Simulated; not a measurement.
**GaPNH (singlet): correlated methods under varied settings at distance Ga1–P2 = 4.699 Å**

Aim: run GaPNH (singlet) at one geometry under a spread of methods and options, and see what each costs and gives.

Program: an electronic-structure code, Gaussian basis. Level of theory: the settings change from run to run. These are calculated values, not measurements.

23 further runs of the same task are left out: 2 for a known fault of the program, 19 that didn't finish, 2 set aside as unsound or not needed.

## Step 1: What is computed

The geometry derives from a PBE0/def2-TZVP stationary point (not a proven minimum). One bond is set to the value named and the two fragments are kept rigid. No spin-orbit coupling is included. The filled d shell of Ga may be among the frozen orbitals whatever the setting's name suggests; the logs give the count.

4 atoms, charge 0, spin multiplicity 1.

Atoms are counted from 1 here; the program's logs count them from 0.

Bond lengths: Ga1–H4 1.712 Å, P2–N3 1.484 Å.

## Step 2: HF/cc-pVDZ

in.yaml reads:

```yaml
crystal:
  periodic: [false, false, false]
  atoms:
    - {symbol: Ga, position_ang: [0.000018, -0.301983, 2.960495]}
    - {symbol: P, position_ang: [-0.000011, -0.566160, -1.731073]}
    - {symbol: N, position_ang: [0.000026, -0.205340, -3.170397]}
    - {symbol: H, position_ang: [-0.000034, 1.073482, 1.940975]}
basis:
  gaussian: {orbitals: cc-pVDZ}
magnetization: {spin_polarized: false}
hamiltonian: {xc: hf}
scf: {lower_state_search: off}
output: {forces: true, orbitals: {seedname: orbitals}}
```

On the command line:

```console
> dft run in.yaml --threads 1 --pin off --events-out ev --progress --plain --max-ram 2393MiB
```

The program printed:

```text
Functional definition: HF
  name "HF"
  cite "Fock, Z. Phys. 61, 126 (1930) doi:10.1007/BF01340294"
  parent pbe
  exchange = exact_x
  correlation = 0
these checks for a lower state are left out or cut short: stability, starts, cluster_reference, orbital_swaps, neighbouring_geometries, increment
697 factors; integrals over basis functions are off by at most 1.1e-3 eV
mean field evaluation 1: about -63097.3368 eV, gradient 3.5e1 eV
mean field evaluation 2: about -63097.3943 eV, gradient 3.5e1 eV
mean field evaluation 4: about -63100.7077 eV, gradient 2.5e0 eV
mean field evaluation 8: about -63100.7528 eV, gradient 5.5e-4 eV
mean field -63100.75283261 eV, -2318.9098953721 hartree, gradient 4.0e-6 eV, S^2 0.000000; 0 other end points of the search recorded, 0 dependent functions left out
the calculation of the forces begins
reference -63100.75283261 eV, -2318.9098953721 hartree; 27, 27 occupied and 37, 37 virtual orbitals, 697 factors
Total energy: -63100.75283261 eV, -2318.9098953721 hartree
Atom 0 at     0.000018    -0.301983     2.960495 Å, force    -0.000010     0.271672    -0.166648 eV/Å
Atom 1 at    -0.000011    -0.566160    -1.731073 Å, force     0.000044     0.452379    -1.740173 eV/Å
Atom 2 at     0.000026    -0.205340    -3.170397 Å, force    -0.000044    -0.441119     1.729669 eV/Å
Atom 3 at    -0.000034     1.073482     1.940975 Å, force     0.000010    -0.282931     0.177152 eV/Å
Dipole moment:    -0.000014    -0.174163     0.639332 e Å
Checks for a lower state left out: stability, starts, cluster_reference, orbital_swaps, neighbouring_geometries, increment
```

It took 0.69 s on 1 thread of Intel Xeon 6975P-C, shared host.

## Step 3: BCCD(T) on RHF/cc-pVDZ

Changes to in.yaml since step 2:

```diff
@@ -10,4 +10,2 @@
 magnetization: {spin_polarized: false}
-hamiltonian: {xc: hf}
-scf: {lower_state_search: off}
-output: {forces: true, orbitals: {seedname: orbitals}}
+correlation: {method: bccd_t, electrons: valence}
```

The command is unchanged.

The program printed:

```text
Functional definition: HF
  name "HF"
  cite "Fock, Z. Phys. 61, 126 (1930) doi:10.1007/BF01340294"
  parent pbe
  exchange = exact_x
  correlation = 0
697 factors; integrals over basis functions are off by at most 1.1e-3 eV
mean field evaluation 1: about -63097.3368 eV, gradient 3.5e1 eV
mean field evaluation 2: about -63097.3943 eV, gradient 3.5e1 eV
mean field evaluation 4: about -63100.7077 eV, gradient 2.5e0 eV
mean field evaluation 8: about -63100.7528 eV, gradient 5.5e-4 eV
mean field evaluation 16: about -63100.6829 eV, gradient 2.8e-1 eV
mean field -63100.75283261 eV, -2318.9098953721 hartree, gradient 4.0e-6 eV, S^2 0.000000; 0 other end points of the search recorded, 0 dependent functions left out; unrestricted orbitals would lower it
15 core orbitals not correlated: weight in the atoms' cores, before any rotation towards them, 1.000 or more for the frozen orbitals, at most 0.000 for the correlated occupied ones
reference -63100.75283261 eV, -2318.9098953721 hartree; 12, 12 occupied and 37, 37 virtual orbitals, 697 factors
second order -9.70817422 eV of doubles, -0.00000000 eV of singles
cycle   1  -9.60264655 eV  change    1.1e-1 eV  update   1.3e-1
cycle   2  -10.15053085 eV  change   -5.5e-1 eV  update   4.7e-2
cycle   3  -10.28048802 eV  change   -1.3e-1 eV  update   2.3e-2
cycle   4  -10.28643051 eV  change   -5.9e-3 eV  update   1.2e-2
cycle   5  -10.29416837 eV  change   -7.7e-3 eV  update   3.6e-3
cycle   6  -10.29565576 eV  change   -1.5e-3 eV  update   8.9e-4
cycle   7  -10.29582661 eV  change   -1.7e-4 eV  update   3.5e-4
cycle   8  -10.29605760 eV  change   -2.3e-4 eV  update   1.2e-4
cycle   9  -10.29619274 eV  change   -1.4e-4 eV  update   4.0e-5
cycle  10  -10.29619898 eV  change   -6.2e-6 eV  update   1.2e-5
perturbative correction -0.53682692 eV, -0.0197280253 hartree
Total energy: -63111.58585851 eV, -2319.3080017311 hartree
```

Wall time 1.8 s (1 thread of Intel Xeon 6975P-C, shared host).

From the report: correlation -10.8330 eV; largest double amplitude 0.12.

## Step 4: CCSD on RHF/6-31G*

Changes to in.yaml since step 3:

```diff
@@ -8,4 +8,5 @@
 basis:
-  gaussian: {orbitals: cc-pVDZ}
+  gaussian: {orbitals: "6-31G*"}
 magnetization: {spin_polarized: false}
-correlation: {method: bccd_t, electrons: valence}
+correlation: {method: ccsd, electrons: outside_noble_gas, diis_vectors: 4}
+output: {forces: true}
```

Same command.

The program printed:

```text
Functional definition: HF
  name "HF"
  cite "Fock, Z. Phys. 61, 126 (1930) doi:10.1007/BF01340294"
  parent pbe
  exchange = exact_x
  correlation = 0
648 factors; integrals over basis functions are off by at most 7.5e-4 eV
mean field evaluation 1: about -63090.0030 eV, gradient 3.6e1 eV
mean field evaluation 2: about -63090.0313 eV, gradient 3.6e1 eV
mean field evaluation 4: about -63093.4026 eV, gradient 2.5e0 eV
mean field evaluation 8: about -63093.4471 eV, gradient 1.4e-1 eV
mean field evaluation 16: about -63093.4042 eV, gradient 9.0e-1 eV
mean field -63093.44716654 eV, -2318.6414170957 hartree, gradient 5.6e-6 eV, S^2 0.000000; 0 other end points of the search recorded, 0 dependent functions left out; unrestricted orbitals would lower it
20 core orbitals not correlated: weight in the atoms' cores, before any rotation towards them, 0.999 or more for the frozen orbitals, at most 0.000 for the correlated occupied ones
reference -63093.44716654 eV, -2318.6414170957 hartree; 7, 7 occupied and 44, 44 virtual orbitals, 648 factors
second order -9.02581151 eV of doubles, -0.00000000 eV of singles
cycle   1  -8.87350904 eV  change    1.5e-1 eV  update   1.3e-1
cycle   2  -9.41752507 eV  change   -5.4e-1 eV  update   4.8e-2
cycle   3  -9.56369822 eV  change   -1.5e-1 eV  update   2.2e-2
cycle   4  -9.56971969 eV  change   -6.0e-3 eV  update   6.0e-3
cycle   5  -9.57684461 eV  change   -7.1e-3 eV  update   2.5e-3
cycle   6  -9.57698184 eV  change   -1.4e-4 eV  update   6.6e-4
cycle   7  -9.57756334 eV  change   -5.8e-4 eV  update   2.7e-4
cycle   8  -9.57776790 eV  change   -2.0e-4 eV  update   1.1e-4
cycle   9  -9.57780555 eV  change   -3.8e-5 eV  update   3.7e-5
cycle  10  -9.57787687 eV  change   -7.1e-5 eV  update   1.7e-5
cycle  11  -9.57789470 eV  change   -1.8e-5 eV  update   8.4e-6
cycle  12  -9.57790002 eV  change   -5.3e-6 eV  update   4.5e-6
cycle  13  -9.57790790 eV  change   -7.9e-6 eV  update   2.2e-6
the calculation of the forces begins
Total energy: -63103.02507444 eV, -2318.9933987189 hartree
Atom 0 at     0.000018    -0.301983     2.960495 Å, force    -0.000001     0.024775    -0.003874 eV/Å
Atom 1 at    -0.000011    -0.566160    -1.731073 Å, force    -0.000030    -0.278825     1.182728 eV/Å
Atom 2 at     0.000026    -0.205340    -3.170397 Å, force     0.000030     0.289393    -1.175961 eV/Å
Atom 3 at    -0.000034     1.073482     1.940975 Å, force     0.000001    -0.035342    -0.002892 eV/Å
Dipole moment:    -0.000013    -0.113824     0.529857 e Å
```

Run time: 2.4 s. Hardware: 1 thread of Intel Xeon 6975P-C, shared host.

From the report: correlation -9.5779 eV; T1 0.017; largest double amplitude 0.12.

## Step 5: CCSD on RHF/def2-SVPD

Changes to in.yaml since step 4:

```diff
@@ -8,5 +8,5 @@
 basis:
-  gaussian: {orbitals: "6-31G*"}
+  gaussian: {orbitals: def2-SVPD}
 magnetization: {spin_polarized: false}
-correlation: {method: ccsd, electrons: outside_noble_gas, diis_vectors: 4}
-output: {forces: true}
+correlation: {method: ccsd, electrons: outside_noble_gas}
+accuracy: high
```

Launched as before.

The program printed:

```text
Functional definition: HF
  name "HF"
  cite "Fock, Z. Phys. 61, 126 (1930) doi:10.1007/BF01340294"
  parent pbe
  exchange = exact_x
  correlation = 0
1633 factors; integrals over basis functions are off by at most 5.2e-9 eV
mean field evaluation 1: about -63087.1217 eV, gradient 3.6e1 eV
mean field evaluation 2: about -63087.1831 eV, gradient 3.6e1 eV
mean field evaluation 4: about -63090.6638 eV, gradient 2.6e0 eV
mean field evaluation 8: about -63090.7120 eV, gradient 1.4e-1 eV
mean field evaluation 16: about -63090.7121 eV, gradient 8.4e-9 eV
mean field -63090.71212186 eV, -2318.5409060577 hartree, gradient 8.4e-9 eV, S^2 0.000000; 0 other end points of the search recorded, 0 dependent functions left out; unrestricted orbitals would lower it
20 core orbitals not correlated: weight in the atoms' cores, before any rotation towards them, 0.999 or more for the frozen orbitals, at most 0.000 for the correlated occupied ones
reference -63090.71212186 eV, -2318.5409060577 hartree; 7, 7 occupied and 63, 63 virtual orbitals, 1633 factors
second order -9.68774179 eV of doubles, -0.00000000 eV of singles
cycle   1  -9.55090752 eV  change    1.4e-1 eV  update   1.3e-1
cycle   2  -10.10757377 eV  change   -5.6e-1 eV  update   5.0e-2
cycle   3  -10.27058427 eV  change   -1.6e-1 eV  update   2.4e-2
cycle   4  -10.27051348 eV  change    7.1e-5 eV  update   6.9e-3
cycle   5  -10.27846450 eV  change   -8.0e-3 eV  update   2.9e-3
cycle   6  -10.27908919 eV  change   -6.2e-4 eV  update   6.6e-4
cycle   7  -10.27918521 eV  change   -9.6e-5 eV  update   2.6e-4
cycle   8  -10.27938637 eV  change   -2.0e-4 eV  update   9.9e-5
cycle   9  -10.27947575 eV  change   -8.9e-5 eV  update   3.5e-5
cycle  10  -10.27946972 eV  change    6.0e-6 eV  update   1.2e-5
cycle  11  -10.27946329 eV  change    6.4e-6 eV  update   5.6e-6
cycle  12  -10.27946877 eV  change   -5.5e-6 eV  update   2.8e-6
cycle  13  -10.27946467 eV  change    4.1e-6 eV  update   1.5e-6
cycle  14  -10.27946506 eV  change   -4.0e-7 eV  update   7.5e-7
cycle  15  -10.27946575 eV  change   -6.9e-7 eV  update   3.2e-7
cycle  16  -10.27946572 eV  change    2.6e-8 eV  update   1.7e-7
cycle  17  -10.27946582 eV  change   -1.0e-7 eV  update   9.4e-8
cycle  18  -10.27946595 eV  change   -1.2e-7 eV  update   5.5e-8
cycle  19  -10.27946594 eV  change    3.2e-9 eV  update   3.7e-8
cycle  20  -10.27946495 eV  change    9.9e-7 eV  update   2.4e-7
cycle  21  -10.27946521 eV  change   -2.6e-7 eV  update   8.3e-8
cycle  22  -10.27946508 eV  change    1.4e-7 eV  update   4.1e-8
cycle  23  -10.27946503 eV  change    4.8e-8 eV  update   1.6e-8
cycle  24  -10.27946503 eV  change  -2.0e-10 eV  update   6.9e-9
cycle  25  -10.27946502 eV  change    5.4e-9 eV  update   3.6e-9
cycle  26  -10.27946502 eV  change   7.1e-10 eV  update   1.6e-9
Total energy: -63100.99158688 eV, -2318.9186694297 hartree
```

Run time: 4.8 s. Hardware: 1 thread of Intel Xeon 6975P-C, shared host; peak memory 0.4 GiB.

From the report: correlation -10.2795 eV; T1 0.018; largest double amplitude 0.10.

## Step 6: CCSD(T) on UHF/cc-pVDZ

Changes to in.yaml since step 5:

```diff
@@ -8,5 +8,4 @@
 basis:
-  gaussian: {orbitals: def2-SVPD}
-magnetization: {spin_polarized: false}
-correlation: {method: ccsd, electrons: outside_noble_gas}
-accuracy: high
+  gaussian: {orbitals: cc-pVDZ, point_charges: [{charge: 1.00, position_ang: [2.710, 0.052, 0.601]}]}
+magnetization: {spin_polarized: true, initial_magnetization: 0}
+correlation: {method: ccsd_t, electrons: valence}
```

The command is unchanged.

The program printed:

```text
Functional definition: HF
  name "HF"
  cite "Fock, Z. Phys. 61, 126 (1930) doi:10.1007/BF01340294"
  parent pbe
  exchange = exact_x
  correlation = 0
697 factors; integrals over basis functions are off by at most 1.1e-3 eV
mean field evaluation 1: about -63097.9345 eV, gradient 2.1e1 eV
mean field evaluation 2: about -63097.9946 eV, gradient 2.1e1 eV
mean field evaluation 4: about -63100.5142 eV, gradient 1.7e0 eV
mean field evaluation 8: about -63100.5616 eV, gradient 1.6e-3 eV
mean field evaluation 16: about -63100.5768 eV, gradient 4.0e-1 eV
mean field evaluation 32: about -63100.9553 eV, gradient 2.7e-3 eV
mean field evaluation 64: about -63100.9430 eV, gradient 1.5e-2 eV
mean field evaluation 96: about -63100.9430 eV, gradient 4.0e-4 eV
mean field evaluation 128: about -63100.9539 eV, gradient 1.4e-1 eV
mean field evaluation 160: about -63081.6421 eV, gradient 2.6e1 eV
mean field evaluation 192: about -63097.0013 eV, gradient 9.5e-1 eV
mean field evaluation 224: about -63099.4250 eV, gradient 3.0e-2 eV
mean field evaluation 256: about -63098.5223 eV, gradient 2.9e0 eV
mean field evaluation 288: about -63098.7995 eV, gradient 4.6e-2 eV
mean field evaluation 320: about -63097.2823 eV, gradient 2.0e-1 eV
mean field evaluation 352: about -63099.0325 eV, gradient 1.1e0 eV
mean field evaluation 384: about -63097.2479 eV, gradient 3.5e-1 eV
mean field evaluation 416: about -63098.4178 eV, gradient 6.5e-2 eV
mean field evaluation 448: about -63097.2677 eV, gradient 9.5e-1 eV
mean field evaluation 480: about -63096.7885 eV, gradient 3.8e-1 eV
mean field evaluation 512: about -63098.4182 eV, gradient 6.4e-2 eV
mean field evaluation 544: about -63097.1131 eV, gradient 2.6e0 eV
mean field evaluation 576: about -63100.5616 eV, gradient 8.9e-6 eV
mean field -63100.95525295 eV, -2318.9173341823 hartree, gradient 2.8e-6 eV, S^2 0.941986; 18 other end points of the search recorded, 0 dependent functions left out
determinant -63100.95525295 eV, -2318.9173341823 hartree, with singles and doubles -63110.92514732 eV, -2319.2837210424 hartree
determinant -63100.95502057 eV, -2318.9173256423 hartree, with singles and doubles -63110.92525452 eV, -2319.2837249820 hartree
determinant -63099.42727393 eV, -2318.8611819888 hartree, with singles and doubles -63108.98349612 eV, -2319.2123666769 hartree
determinant -63099.42500082 eV, -2318.8610984536 hartree, with singles and doubles -63108.98581903 eV, -2319.2124520423 hartree
determinant -63099.04658635 eV, -2318.8471919786 hartree, with singles and doubles -63109.01511046 eV, -2319.2135284825 hartree
determinant -63098.79891381 eV, -2318.8380901806 hartree, with singles and doubles -63108.40331592 eV, -2319.1910454480 hartree
determinant -63098.79143315 eV, -2318.8378152714 hartree, with singles and doubles -63108.40458139 eV, -2319.1910919530 hartree
determinant -63098.41781206 eV, -2318.8240849497 hartree, with singles and doubles -63108.43158535 eV, -2319.1920843303 hartree
determinant -63100.95525295 eV, -2318.9173341823 hartree, with singles and doubles -63110.94388853 eV, -2319.2844097692 hartree
determinant -63100.95502057 eV, -2318.9173256423 hartree, with singles and doubles -63110.94391529 eV, -2319.2844107526 hartree
15 core orbitals not correlated: weight in the atoms' cores, before any rotation towards them, 1.000 or more for the frozen orbitals, at most 0.000 for the correlated occupied ones
reference -63100.95502057 eV, -2318.9173256423 hartree; 12, 12 occupied and 37, 37 virtual orbitals, 697 factors
second order -7.78713020 eV of doubles, -0.00000000 eV of singles
cycle   1  -9.98888742 eV  change    7.3e-6 eV  update   3.7e-6
perturbative correction -0.45824915 eV, -0.0168403458 hartree
Total energy: -63111.40215714 eV, -2319.3012508301 hartree
```

Run time: 25 s. Hardware: 1 thread of Intel Xeon 6975P-C, shared host.

From the report: ⟨S²⟩ of the determinant 0.941 (pure singlet: 0.00); correlation -10.4471 eV; T1 0.079; largest double amplitude 0.14. The determinant is far from a pure spin state, so its energy mixes those of several spin states (harmless only where they are near-degenerate, as at dissociation).

## Step 7: All runs side by side

| level | correlated | functions | energy (eV) | time |
| --- | --- | --- | --- | --- |
| HF/cc-pVDZ |  | 64 | -63100.7528 | 0.69 s |
| BCCD(T) on RHF/cc-pVDZ | valence | 64 | -63111.5859 | 1.8 s |
| CCSD on RHF/6-31G* | outside noble gas | 71 | -63103.0251 | 2.4 s |
| CCSD on RHF/def2-SVPD | outside noble gas | 90 | -63100.9916 | 4.8 s |
| CCSD(T) on UHF/cc-pVDZ (beside a point charge) | valence | 64 | -63111.4022 | 25 s |

## Step 8: What came out

| quantity | value |
| --- | --- |
| runs | 5 |
| quickest | HF/cc-pVDZ, 0.69 s |
| slowest | CCSD(T) on UHF/cc-pVDZ (beside a point charge), 25 s |

Total energies in different bases, with other cores or another treatment of relativity can't be set against each other. CCSD(T) on UHF/cc-pVDZ (beside a point charge) took 36 times as long as HF/cc-pVDZ; the jobs differ in more than the method.
